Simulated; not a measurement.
**Na6Rh: a trial structure relaxed**

Where does this trial cell of Na6Rh go when cell and atoms are let free?

Method: DFT PBE, scalar-relativistic, plane waves, PAW.

## 1. Starting point

Symmetry: Im-3m, No. 229, cubic system. Conventional cell: a = 7.138 Å, b = 7.138 Å, c = 7.138 Å, α = 90.00°, β = 90.00°, γ = 90.00°. Around Na (site symmetry 4mm) lie 1 Rh at 2.08 Å. Around Rh (site symmetry m-3m) lie 6 Na at 2.08 Å.

As a file:

```
CELL_PARAMETERS angstrom
-3.56923 3.56923 3.56923
3.56923 -3.56923 3.56923
3.56923 3.56923 -3.56923
ATOMIC_POSITIONS crystal
Na 0.00000 0.29139 0.29139
Na 0.00000 0.70861 0.70861
Na 0.29139 0.00000 0.29139
Na 0.70861 0.00000 0.70861
Na 0.29139 0.29139 0.00000
Na 0.70861 0.70861 0.00000
Rh 0.00000 0.00000 0.00000
```

A structure generator made this guess: species swapped into a database cell of RhF6 (Im-3m, No. 229), with Na on the F sites. Its size is a rough estimate.

## 2. A first look at the guess

The input, input.yaml:

```yaml
crystal:
  lattice:
    - [-3.56922749, 3.56922749, 3.56922749]
    - [3.56922749, -3.56922749, 3.56922749]
    - [3.56922749, 3.56922749, -3.56922749]
  atoms:
    - { symbol: Na, position: [0.0, 0.29139286, 0.29139286] }
    - { symbol: Na, position: [0.0, 0.70860714, 0.70860714] }
    - { symbol: Na, position: [0.29139286, 0.0, 0.29139286] }
    - { symbol: Na, position: [0.70860714, 0.0, 0.70860714] }
    - { symbol: Na, position: [0.29139286, 0.29139286, 0.0] }
    - { symbol: Na, position: [0.70860714, 0.70860714, 0.0] }
    - { symbol: Rh, position: [0.0, 0.0, 0.0] }
basis:
  ecutwfc: 420
kpoints:
  mp_grid: { grid: [4, 4, 4] }
hamiltonian:
  xc: pbe
scf:
  occupations: { method: gaussian, width: 0.1 }
  lower_state_search: "off"
output:
  forces: true
  stress: true
  eigenvalues: true
```

Run with:

```console
> dft run input.yaml --threads 1 --pin off --max-ram 2048MiB --backend cpu --events-out ev --progress --plain --runs-dir out
```

Standard output, cut to the lines that bear on the results:

```text
Warning: RAYON_NUM_THREADS=1 ignored (pool sized by the plan → 1); use --threads N
[...]
Pseudopotentials: kind: paw
Pseudopotential: Na, paw, valence charge 9, recommended cutoff 420 eV (normal), Na.paw
Pseudopotential: Rh, paw, valence charge 17, recommended cutoff 420 eV (normal), Rh.paw
Functional definition: PBE
[...]
Crystal: 7 atoms, lattice volume = 181.879 Å³
Basis set: ecut = 420 eV, 3559 PW (Γ), exchange–correlation on 90×90×90 points (8 copies of the dense FFT grid, shifted against one another)
Bands: 43, of which v1, the nominal top of the filled ones, is band 36 counted from 1 (35 counted from 0)
Symmetry: 48 space group operations
Space group: Im-3m (ITA 229), of the structure as read, at distance tolerance 5.7e-5 Å
[...]
Free energy (F): -15311.014155 eV
[...]
E sigma→0 (E₀):  -15311.001537 eV
Entropy (-TS):   -0.025236 eV (-3.605 meV/atom)
Fermi energy:    4.223941 eV
[...]
--- Forces (eV/Å), atoms counted from 1 ---
  atom   1  Na     5.52289807     0.00000000     0.00000000
  atom   2  Na    -5.52289807    -0.00000000    -0.00000000
  atom   3  Na    -0.00000000     5.52289807     0.00000000
  atom   4  Na     0.00000000    -5.52289807     0.00000000
  atom   5  Na    -0.00000000     0.00000000     5.52289807
  atom   6  Na     0.00000000     0.00000000    -5.52289807
  atom   7  Rh     0.00000000    -0.00000000    -0.00000000
[...]
--- Stress (GPa, compression-positive) ---
       21.313521       0.000000       0.000000
        0.000000      21.313521      -0.000000
        0.000000       0.000000      21.313521
  P = ⅓ Tr σ = 21.3135 GPa (213.135 kbar)
--- Band table (eV; the first three rows and the last of 8) ---
[...]
```

Run time: 3.2 s. Hardware: 1 thread of Intel Xeon Platinum 8488C (Sapphire Rapids), shared host; peak memory 0.46 GiB.

The probe gives pressure 21.3 GPa, largest force 5.52 eV/Å, gap on this mesh none (metal). A guess like this is first relaxed loosely on the coarse mesh.

[end of part 1 of 3]
